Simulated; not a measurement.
# CH6AlBSi: a spread of methods and bases

Aim: run CH6AlBSi under a spread of inputs, and see what each costs and gives.

Computed with an electronic-structure code, Gaussian basis. Level: the settings change from run to run.

### Step 1. The geometry

The structure was relaxed beforehand with PBE0-D4 in a triple-zeta def2 set.

SMILES `[CH3][Al]1[BH][SiH2]1`, 10 atoms, charge 0, spin multiplicity 1.

Atoms are counted from 1 here; the program's logs count them from 0.

Bond lengths: C1–Al2 1.947 Å, C1–H5 1.093 Å, C1–H6 1.093 Å, C1–H7 1.093 Å, Al2–B3 2.004 Å, Al2–Si4 2.446 Å, B3–Si4 1.852 Å, B3–H8 1.185 Å, Si4–H9 1.559 Å, Si4–H10 1.491 Å. Angles: Al2–C1–H5 111.0°, Al2–C1–H6 111.0°, Al2–C1–H7 110.7°, H5–C1–H6 107.9°, H5–C1–H7 108.0°, H6–C1–H7 108.0°, C1–Al2–B3 172.1°, C1–Al2–Si4 140.0°, B3–Al2–Si4 47.9°, Al2–B3–Si4 78.6°, Al2–B3–H8 144.0°, Si4–B3–H8 137.4°, Al2–Si4–B3 53.4°, Al2–Si4–H9 51.6°, Al2–Si4–H10 154.6°, B3–Si4–H9 105.0°, B3–Si4–H10 151.9°, H9–Si4–H10 103.1°.

As a file:

```
C    -1.36996    1.07161   -1.10110
Al   -0.30101   -0.31521   -0.24891
B     0.63578   -1.92310    0.49545
Si    1.59895   -0.54632    1.27482
H    -0.75072    1.70602   -1.74053
H    -1.84857    1.71152   -0.35529
H    -2.15406    0.62904   -1.72092
H     0.64865   -3.10812    0.50036
H     0.93351    0.76088    0.74637
H     2.69063   -0.03751    2.15285
```

### Step 2. BLYP/def2-SVP

This run has a grid of angular degree 23, D3(BJ) dispersion.

Contents of in.yaml:

```yaml
crystal:
  periodic: [false, false, false]
  atoms:
    - {symbol: C, position_ang: [-1.369961, 1.071610, -1.101104]}
    - {symbol: Al, position_ang: [-0.301013, -0.315213, -0.248911]}
    - {symbol: B, position_ang: [0.635779, -1.923104, 0.495452]}
    - {symbol: Si, position_ang: [1.598953, -0.546323, 1.274816]}
    - {symbol: H, position_ang: [-0.750715, 1.706022, -1.740533]}
    - {symbol: H, position_ang: [-1.848574, 1.711521, -0.355294]}
    - {symbol: H, position_ang: [-2.154059, 0.629044, -1.720916]}
    - {symbol: H, position_ang: [0.648655, -3.108124, 0.500365]}
    - {symbol: H, position_ang: [0.933506, 0.760879, 0.746372]}
    - {symbol: H, position_ang: [2.690630, -0.037515, 2.152853]}
basis:
  gaussian: {orbitals: def2-SVP, final_grid: {core_spheres: 8, valence_spheres: 7, degree: 23}}
hamiltonian: {xc: {name: BLYP}, dispersion: d3bj}
```

The run is started by

```sh
dft run in.yaml --threads 2 --pin off --events-out ev --progress --plain --max-ram 4352MiB
```

Standard output:

```text
Functional definition: BLYP
  name "BLYP"
  cite "Becke, Phys. Rev. A 38, 3098 (1988) doi:10.1103/PhysRevA.38.3098"
  cite "Lee, Yang & Parr, Phys. Rev. B 37, 785 (1988) doi:10.1103/PhysRevB.37.785"
  parameter beta = 0.0042
  parameter a = 0.04918
  parameter b = 0.132
  parameter c = 0.2533
  parameter d = 0.349
  exchange = b88_x(beta = beta)
  correlation = lyp_c(a = a, b = b, c = c, d = d)
1049 factors; their error is unknown
mean field evaluation 1: about -16258.7253 eV, gradient 7.6e1 eV
mean field evaluation 2: about -16225.3603 eV, gradient 1.1e2 eV
mean field evaluation 4: about -16274.8794 eV, gradient 1.9e1 eV
mean field evaluation 8: about -16276.5464 eV, gradient 1.1e-1 eV
mean field evaluation 16: about -16276.4857 eV, gradient 6.8e-5 eV
mean field -16276.48566611 eV, -598.1498156313 hartree, gradient 6.9e-5 eV, S^2 0.000000; 0 other end points of the search recorded, 0 dependent functions left out
reference -16276.48602129 eV, -598.1498286841 hartree; 22, 22 occupied and 72, 72 virtual orbitals, 1049 factors
Total energy: -16276.92153167 eV, -598.1658333953 hartree
```

Run time: 0.75 s. Hardware: 2 threads of Arm Neoverse V1, shared host.

### Step 3. r2SCAN0/ANO-RCC-VTZP

This run has atoms shaken by 0.03 Å, density fitting with cc-pVTZ-jkfit.

Contents of in.yaml:

```yaml
crystal:
  periodic: [false, false, false]
  atoms:
    - {symbol: C, position_ang: [-1.410159, 1.049926, -1.131778]}
    - {symbol: Al, position_ang: [-0.315592, -0.309298, -0.277140]}
    - {symbol: B, position_ang: [0.617854, -1.896450, 0.508652]}
    - {symbol: Si, position_ang: [1.538560, -0.567175, 1.236824]}
    - {symbol: H, position_ang: [-0.747569, 1.694147, -1.746938]}
    - {symbol: H, position_ang: [-1.816005, 1.663268, -0.339499]}
    - {symbol: H, position_ang: [-2.206815, 0.568855, -1.724025]}
    - {symbol: H, position_ang: [0.633827, -3.109415, 0.519459]}
    - {symbol: H, position_ang: [0.883764, 0.741832, 0.751535]}
    - {symbol: H, position_ang: [2.674674, -0.058905, 2.191206]}
basis:
  gaussian: {orbitals: ANO-RCC-VTZP, fitting: {mean_field: cc-pVTZ-jkfit}}
hamiltonian: {xc: {name: r2SCAN0}}
output: {forces: true}
```

Launched as before.

Standard output, shortened:

```text
Functional definition: r2SCAN0
  name "r2SCAN0"
  cite "Bursch, Neugebauer, Ehlert & Grimme, J. Chem. Phys. 156, 134105 (2022) doi:10.1063/5.0086040"
  cite "Furness, Kaplan, Ning, Perdew & Sun, J. Phys. Chem. Lett. 11, 8208 (2020) doi:10.1021/acs.jpclett.0c02405"
  cite "Furness, Kaplan, Ning, Perdew & Sun, J. Phys. Chem. Lett. 11, 9248 (2020) doi:10.1021/acs.jpclett.0c03077"
  parent r2scan
[...]
580 factors; integrals over basis functions are off by at most 1.2e0 eV
[...]
mean field -16311.19655292 eV, -599.4254171938 hartree, gradient 3.4e-5 eV, S^2 0.000000; 0 other end points of the search recorded, 0 dependent functions left out
[...]
reference -16311.19656945 eV, -599.4254178010 hartree; 22, 22 occupied and 190, 190 virtual orbitals, 580 factors
Total energy: -16311.19656945 eV, -599.4254178010 hartree
Relativity: scalar
Atom 0 at    -1.410159     1.049926    -1.131778 Å, force     0.576313    -0.166585    -0.400856 eV/Å
Atom 1 at    -0.315592    -0.309298    -0.277140 Å, force    -0.077465    -0.122541    -0.065237 eV/Å
Atom 2 at     0.617854    -1.896450     0.508652 Å, force    -0.919654    -2.141705    -0.733249 eV/Å
Atom 3 at     1.538560    -0.567175     1.236824 Å, force     2.016168     1.577865     1.682032 eV/Å
Atom 4 at    -0.747569     1.694147    -1.746938 Å, force    -0.658656    -0.445908     0.183212 eV/Å
Atom 5 at    -1.816005     1.663268    -0.339499 Å, force    -0.336615     0.168223     0.008927 eV/Å
Atom 6 at    -2.206815     0.568855    -1.724025 Å, force     0.398223     0.531593     0.218460 eV/Å
Atom 7 at     0.633827    -3.109415     0.519459 Å, force    -0.047611     0.788810    -0.057590 eV/Å
Atom 8 at     0.883764     0.741832     0.751535 Å, force    -0.058460     0.160537    -0.075914 eV/Å
Atom 9 at     2.674674    -0.058905     2.191206 Å, force    -0.892243    -0.350289    -0.759785 eV/Å
Dipole moment:    -0.222635     0.461856    -0.184723 e Å
```

Wall time 12 s (2 threads of Arm Neoverse V1, shared host); peak memory 0.44 GiB.

Largest force 3.063 eV/Å, dipole 2.62 D.

### Step 4. B3LYP5/def2-TZVP

This run has multiplicity 3, atoms shaken by 0.08 Å, high accuracy.

Contents of in.yaml:

```yaml
crystal:
  periodic: [false, false, false]
  atoms:
    - {symbol: C, position_ang: [-1.303649, 1.108853, -1.202310]}
    - {symbol: Al, position_ang: [-0.511273, -0.383461, -0.228846]}
    - {symbol: B, position_ang: [0.605354, -1.927634, 0.446592]}
    - {symbol: Si, position_ang: [1.739374, -0.600662, 1.318355]}
    - {symbol: H, position_ang: [-0.768124, 1.644279, -1.902403]}
    - {symbol: H, position_ang: [-1.929787, 1.631068, -0.327517]}
    - {symbol: H, position_ang: [-2.079550, 0.585840, -1.740749]}
    - {symbol: H, position_ang: [0.737448, -3.078296, 0.552144]}
    - {symbol: H, position_ang: [1.021292, 0.712592, 0.724072]}
    - {symbol: H, position_ang: [2.608748, -0.026716, 2.148190]}
basis:
  gaussian: {orbitals: def2-TZVP}
magnetization: {spin_polarized: true, initial_magnetization: 2}
hamiltonian: {xc: {name: B3LYP5}}
accuracy: high
output: {forces: true}
```

Launched as before.

Standard output, shortened:

```text
Functional definition: B3LYP5
  name "B3LYP5"
  cite "Stephens, Devlin, Chabalowski & Frisch, J. Phys. Chem. 98, 11623 (1994) doi:10.1021/j100096a001"
  cite "Becke, Phys. Rev. A 38, 3098 (1988) doi:10.1103/PhysRevA.38.3098"
  cite "Lee, Yang & Parr, Phys. Rev. B 37, 785 (1988) doi:10.1103/PhysRevB.37.785"
  cite "Vosko, Wilk & Nusair, Can. J. Phys. 58, 1200 (1980) doi:10.1139/p80-159"
[...]
3115 factors; integrals over basis functions are off by at most 4.2e-9 eV
[...]
mean field -16278.91481761 eV, -598.2390853023 hartree, gradient 4.5e-8 eV, S^2 2.010549; 0 other end points of the search recorded, 0 dependent functions left out
[...]
reference -16278.91486245 eV, -598.2390869502 hartree; 23, 21 occupied and 149, 151 virtual orbitals, 3115 factors
Total energy: -16278.91486245 eV, -598.2390869502 hartree
Atom 0 at    -1.303649     1.108853    -1.202310 Å, force    -2.436092    -1.181713     3.238599 eV/Å
Atom 1 at    -0.511273    -0.383461    -0.228846 Å, force    -0.277387    -0.129881     0.287598 eV/Å
Atom 2 at     0.605354    -1.927634     0.446592 Å, force    -0.146988    -0.089473     0.064032 eV/Å
Atom 3 at     1.739374    -0.600662     1.318355 Å, force    -1.691414    -0.007793    -3.135335 eV/Å
Atom 4 at    -0.768124     1.644279    -1.902403 Å, force     1.154590     1.770637    -0.954722 eV/Å
Atom 5 at    -1.929787     1.631068    -0.327517 Å, force     1.637068    -0.339724    -2.088217 eV/Å
Atom 6 at    -2.079550     0.585840    -1.740749 Å, force    -0.537468    -0.230309    -0.440469 eV/Å
Atom 7 at     0.737448    -3.078296     0.552144 Å, force    -0.187689    -0.578076    -0.158628 eV/Å
Atom 8 at     1.021292     0.712592     0.724072 Å, force     0.317550    -0.482263     0.258134 eV/Å
Atom 9 at     2.608748    -0.026716     2.148190 Å, force     2.167831     1.268595     2.929008 eV/Å
Dipole moment:    -0.091290     0.213149    -0.108538 e Å
```

Run time: 32 s. Hardware: 2 threads of Arm Neoverse V1, shared host; peak memory 1 GiB.

Largest force 4.221 eV/Å, dipole 1.23 D, ⟨S²⟩ 2.011.

### Step 5. PBE/x2c-TZVPPall

Options: coordinates scaled by 0.96, density fitting with cc-pVTZ-jkfit, high accuracy.

Contents of in.yaml:

```yaml
crystal:
  periodic: [false, false, false]
  atoms:
    - {symbol: C, position_ang: [-1.315162, 1.028746, -1.057060]}
    - {symbol: Al, position_ang: [-0.288973, -0.302605, -0.238954]}
    - {symbol: B, position_ang: [0.610347, -1.846180, 0.475634]}
    - {symbol: Si, position_ang: [1.534995, -0.524470, 1.223823]}
    - {symbol: H, position_ang: [-0.720686, 1.637781, -1.670911]}
    - {symbol: H, position_ang: [-1.774631, 1.643060, -0.341082]}
    - {symbol: H, position_ang: [-2.067897, 0.603882, -1.652080]}
    - {symbol: H, position_ang: [0.622708, -2.983799, 0.480351]}
    - {symbol: H, position_ang: [0.896165, 0.730444, 0.716517]}
    - {symbol: H, position_ang: [2.583005, -0.036014, 2.066739]}
basis:
  gaussian: {orbitals: x2c-TZVPPall, fitting: {mean_field: cc-pVTZ-jkfit}}
hamiltonian: {xc: {name: PBE}}
accuracy: high
output: {forces: true}
```

Same command.

Standard output, shortened:

```text
Functional definition: PBE
  name "PBE"
  cite "Perdew, Burke & Ernzerhof, Phys. Rev. Lett. 77, 3865 (1996) doi:10.1103/PhysRevLett.77.3865"
  parent pbe
[...]
580 factors; integrals over basis functions are off by at most 9.9e-1 eV
[...]
mean field -16303.25951942 eV, -599.1337365923 hartree, gradient 3.1e-8 eV, S^2 0.000000; 0 other end points of the search recorded, 0 dependent functions left out
[...]
reference -16303.25952367 eV, -599.1337367486 hartree; 22, 22 occupied and 208, 208 virtual orbitals, 580 factors
Total energy: -16303.25952367 eV, -599.1337367486 hartree
Relativity: scalar
Atom 0 at    -1.315162     1.028746    -1.057060 Å, force     0.233784    -0.321456     0.187742 eV/Å
Atom 1 at    -0.288973    -0.302605    -0.238954 Å, force    -0.332059    -0.182431    -0.266898 eV/Å
Atom 2 at     0.610347    -1.846180     0.475634 Å, force    -0.383740    -1.028961    -0.312856 eV/Å
Atom 3 at     1.534995    -0.524470     1.223823 Å, force     0.822188     0.022203     0.660256 eV/Å
Atom 4 at    -0.720686     1.637781    -1.670911 Å, force     1.027626     1.084524    -1.084863 eV/Å
Atom 5 at    -1.774631     1.643060    -0.341082 Å, force    -0.817260     1.093413     1.242579 eV/Å
Atom 6 at    -2.067897     0.603882    -1.652080 Å, force    -1.326796    -0.730799    -1.049046 eV/Å
Atom 7 at     0.622708    -2.983799     0.480351 Å, force     0.010796    -1.436157     0.002395 eV/Å
Atom 8 at     0.896165     0.730444     0.716517 Å, force    -0.222857     1.021708    -0.174368 eV/Å
Atom 9 at     2.583005    -0.036014     2.066739 Å, force     0.988319     0.477955     0.795060 eV/Å
Dipole moment:    -0.182361     0.470882    -0.144251 e Å
```

Wall time 7 s (2 threads of Arm Neoverse V1, shared host); peak memory 0.32 GiB.

Largest force 1.846 eV/Å, dipole 2.52 D.

### Step 6. revPBE0/cc-pVTZ-DK

Set apart from the defaults: atoms shaken by 0.08 Å, density fitting with def2-universal-jkfit, the search for lower states set to off.

Contents of in.yaml:

```yaml
crystal:
  periodic: [false, false, false]
  atoms:
    - {symbol: C, position_ang: [-1.311500, 1.036395, -1.182840]}
    - {symbol: Al, position_ang: [-0.076691, -0.395227, -0.213666]}
    - {symbol: B, position_ang: [0.650717, -1.880883, 0.549461]}
    - {symbol: Si, position_ang: [1.602991, -0.546086, 1.405045]}
    - {symbol: H, position_ang: [-0.724632, 1.707827, -1.671114]}
    - {symbol: H, position_ang: [-1.819626, 1.651423, -0.361101]}
    - {symbol: H, position_ang: [-2.217496, 0.659130, -1.628880]}
    - {symbol: H, position_ang: [0.630973, -3.215736, 0.450827]}
    - {symbol: H, position_ang: [0.983499, 0.765931, 0.633411]}
    - {symbol: H, position_ang: [2.684054, -0.101733, 2.042962]}
basis:
  gaussian: {orbitals: cc-pVTZ-DK, fitting: {mean_field: def2-universal-jkfit}}
hamiltonian: {xc: {name: revPBE0}}
scf: {lower_state_search: off}
output: {forces: true}
```

Launched as before.

Standard output, shortened:

```text
Functional definition: revPBE0
  name "revPBE0"
  cite "Zhang & Yang, Phys. Rev. Lett. 80, 890 (1998) doi:10.1103/PhysRevLett.80.890"
  cite "Adamo & Barone, J. Chem. Phys. 110, 6158 (1999) doi:10.1063/1.478522"
  cite "Perdew, Burke & Ernzerhof, Phys. Rev. Lett. 77, 3865 (1996) doi:10.1103/PhysRevLett.77.3865"
[...]
514 factors; integrals over basis functions are off by at most 1.1e0 eV
[...]
mean field -16309.34270949 eV, -599.3572897042 hartree, gradient 5.4e-6 eV, S^2 0.000000; 0 other end points of the search recorded, 0 dependent functions left out
[...]
reference -16309.34275247 eV, -599.3572912836 hartree; 22, 22 occupied and 190, 190 virtual orbitals, 514 factors
Total energy: -16309.34275247 eV, -599.3572912836 hartree
Relativity: scalar
Atom 0 at    -1.311500     1.036395    -1.182840 Å, force    -1.455506    -1.745251     4.303933 eV/Å
Atom 1 at    -0.076691    -0.395227    -0.213666 Å, force    -3.512413     3.949831    -2.859898 eV/Å
Atom 2 at     0.650717    -1.880883     0.549461 Å, force     1.366791    -5.634268     1.024980 eV/Å
Atom 3 at     1.602991    -0.546086     1.405045 Å, force    -2.789054    -1.098118    -1.942032 eV/Å
Atom 4 at    -0.724632     1.707827    -1.671114 Å, force     1.385657     1.786393    -2.111261 eV/Å
Atom 5 at    -1.819626     1.651423    -0.361101 Å, force     0.992990    -0.658933    -0.465042 eV/Å
Atom 6 at    -2.217496     0.659130    -1.628880 Å, force     0.206748    -0.394621    -1.050916 eV/Å
Atom 7 at     0.630973    -3.215736     0.450827 Å, force     0.124019     2.573675     0.456309 eV/Å
Atom 8 at     0.983499     0.765931     0.633411 Å, force     0.561271    -0.263088     0.671313 eV/Å
Atom 9 at     2.684054    -0.101733     2.042962 Å, force     3.119497     1.484378     1.972614 eV/Å
Dipole moment:     0.051969     0.410405    -0.008511 e Å
Checks for a lower state left out: stability, starts, cluster_reference, orbital_swaps, neighbouring_geometries, increment
```

Run time: 2.6 s. Hardware: 2 threads of Arm Neoverse V1, shared host; peak memory 0.28 GiB.

Largest force 6.010 eV/Å, dipole 1.99 D.

### Step 7. SVWN5/6-31G

Options: atoms shaken by 0.08 Å.

Contents of in.yaml:

```yaml
crystal:
  periodic: [false, false, false]
  atoms:
    - {symbol: C, position_ang: [-1.320794, 1.041743, -1.277111]}
    - {symbol: Al, position_ang: [-0.331538, -0.397028, -0.118706]}
    - {symbol: B, position_ang: [0.859731, -1.911144, 0.635549]}
    - {symbol: Si, position_ang: [1.662444, -0.688616, 1.278144]}
    - {symbol: H, position_ang: [-0.688628, 1.653502, -1.820288]}
    - {symbol: H, position_ang: [-1.793095, 1.714352, -0.309935]}
    - {symbol: H, position_ang: [-2.107271, 0.648734, -1.833263]}
    - {symbol: H, position_ang: [0.708806, -3.103132, 0.456358]}
    - {symbol: H, position_ang: [0.855614, 0.723045, 0.708541]}
    - {symbol: H, position_ang: [2.767910, -0.088567, 2.157600]}
basis:
  gaussian: {orbitals: 6-31G}
hamiltonian: {xc: {name: SVWN5}}
output: {forces: true}
```

Same command.

Standard output, shortened:

```text
Functional definition: SVWN5
  name "SVWN5"
  cite "Dirac, Proc. Camb. Phil. Soc. 26, 376 (1930) doi:10.1017/S0305004100016108"
  cite "Slater, Phys. Rev. 81, 385 (1951) doi:10.1103/PhysRev.81.385"
  cite "Vosko, Wilk & Nusair, Can. J. Phys. 58, 1200 (1980) doi:10.1139/p80-159"
[...]
723 factors; integrals over basis functions are off by at most 2.2e-4 eV
[...]
mean field -16200.87007857 eV, -595.3709940432 hartree, gradient 1.5e-5 eV, S^2 0.000000; 0 other end points of the search recorded, 0 dependent functions left out
[...]
reference -16200.87011779 eV, -595.3709954844 hartree; 22, 22 occupied and 34, 34 virtual orbitals, 723 factors
Total energy: -16200.87011779 eV, -595.3709954844 hartree
Atom 0 at    -1.320794     1.041743    -1.277111 Å, force    -0.519610     0.050326     6.340514 eV/Å
Atom 1 at    -0.331538    -0.397028    -0.118706 Å, force    -0.524817     0.345945    -1.494016 eV/Å
Atom 2 at     0.859731    -1.911144     0.635549 Å, force    -5.569810    -7.693316    -4.274275 eV/Å
Atom 3 at     1.662444    -0.688616     1.278144 Å, force     5.047495     7.695212     4.155662 eV/Å
Atom 4 at    -0.688628     1.653502    -1.820288 Å, force     1.776002     1.521924    -1.334900 eV/Å
Atom 5 at    -1.793095     1.714352    -0.309935 Å, force     0.985230    -1.441848    -2.663310 eV/Å
Atom 6 at    -2.107271     0.648734    -1.833263 Å, force    -1.801169    -0.961661    -1.207068 eV/Å
Atom 7 at     0.708806    -3.103132     0.456358 Å, force     0.268141     0.495200     0.269091 eV/Å
Atom 8 at     0.855614     0.723045     0.708541 Å, force     0.553557    -0.000348     0.475057 eV/Å
Atom 9 at     2.767910    -0.088567     2.157600 Å, force    -0.215019    -0.011435    -0.266755 eV/Å
Dipole moment:    -0.293187     0.435342    -0.144720 e Å
```

It took 1.1 s on 2 threads of Arm Neoverse V1, shared host.

Largest force 10.415 eV/Å, dipole 2.62 D.

### Step 8. CAM-B3LYP/6-31G*

This run has charge -1, multiplicity 2, density fitting with cc-pVTZ-jkfit, D4 dispersion, high accuracy.

Contents of in.yaml:

```yaml
crystal:
  periodic: [false, false, false]
  atoms:
    - {symbol: C, position_ang: [-1.369961, 1.071610, -1.101104]}
    - {symbol: Al, position_ang: [-0.301013, -0.315213, -0.248911]}
    - {symbol: B, position_ang: [0.635779, -1.923104, 0.495452]}
    - {symbol: Si, position_ang: [1.598953, -0.546323, 1.274816]}
    - {symbol: H, position_ang: [-0.750715, 1.706022, -1.740533]}
    - {symbol: H, position_ang: [-1.848574, 1.711521, -0.355294]}
    - {symbol: H, position_ang: [-2.154059, 0.629044, -1.720916]}
    - {symbol: H, position_ang: [0.648655, -3.108124, 0.500365]}
    - {symbol: H, position_ang: [0.933506, 0.760879, 0.746372]}
    - {symbol: H, position_ang: [2.690630, -0.037515, 2.152853]}
basis:
  gaussian: {orbitals: "6-31G*", fitting: {mean_field: cc-pVTZ-jkfit}}
total_charge: -1
magnetization: {spin_polarized: true, initial_magnetization: 1}
hamiltonian: {xc: {name: CAM-B3LYP}, dispersion: d4}
accuracy: high
output: {forces: true}
```

Launched as before.

Standard output, shortened:

```text
Functional definition: CAM-B3LYP
  name "CAM-B3LYP"
  cite "Yanai, Tew & Handy, Chem. Phys. Lett. 393, 51 (2004) doi:10.1016/j.cplett.2004.06.011"
  cite "Iikura, Tsuneda, Yanai & Hirao, J. Chem. Phys. 115, 3540 (2001) doi:10.1063/1.1383587"
  cite "Becke, Phys. Rev. A 38, 3098 (1988) doi:10.1103/PhysRevA.38.3098"
  cite "Lee, Yang & Parr, Phys. Rev. B 37, 785 (1988) doi:10.1103/PhysRevB.37.785"
  cite "Vosko, Wilk & Nusair, Can. J. Phys. 58, 1200 (1980) doi:10.1139/p80-159"
[...]
  # Exact exchange under (alpha + beta erf(omega r))/r, Becke's under what is left of 1/r.
[...]
580 factors; integrals over basis functions are off by at most 2.1e-1 eV
580 factors; integrals over basis functions are off by at most 4.0e-7 eV
[...]
mean field -16280.82414958 eV, -598.3092519581 hartree, gradient 7.2e-8 eV, S^2 0.771895; 4 other end points of the search recorded, 0 dependent functions left out
[...]
Atom 0 at    -1.369961     1.071610    -1.101104 Å, force    -0.050793     0.503589    -0.048229 eV/Å
Atom 1 at    -0.301013    -0.315213    -0.248911 Å, force    -0.525420    -1.046574    -0.421267 eV/Å
Atom 2 at     0.635779    -1.923104     0.495452 Å, force    -0.538459     0.198223    -0.432492 eV/Å
Atom 3 at     1.598953    -0.546323     1.274816 Å, force     1.248171     0.318072     1.004563 eV/Å
Atom 4 at    -0.750715     1.706022    -1.740533 Å, force    -0.073568     0.092434    -0.102696 eV/Å
Atom 5 at    -1.848574     1.711521    -0.355294 Å, force    -0.117192     0.090242    -0.046362 eV/Å
Atom 6 at    -2.154059     0.629044    -1.720916 Å, force    -0.076724    -0.038600    -0.059696 eV/Å
Atom 7 at     0.648655    -3.108124     0.500365 Å, force     0.018280    -0.153840     0.014389 eV/Å
Atom 8 at     0.933506     0.760879     0.746372 Å, force     0.057381     0.016998     0.046371 eV/Å
Atom 9 at     2.690630    -0.037515     2.152853 Å, force     0.058324     0.019456     0.045419 eV/Å
Dipole moment:    -0.301946     0.603943    -0.240615 e Å
```

Wall time 10 s (2 threads of Arm Neoverse V1, shared host); peak memory 0.33 GiB.

Largest force 1.633 eV/Å, ⟨S²⟩ 0.772.

[end of part 1 of 2]
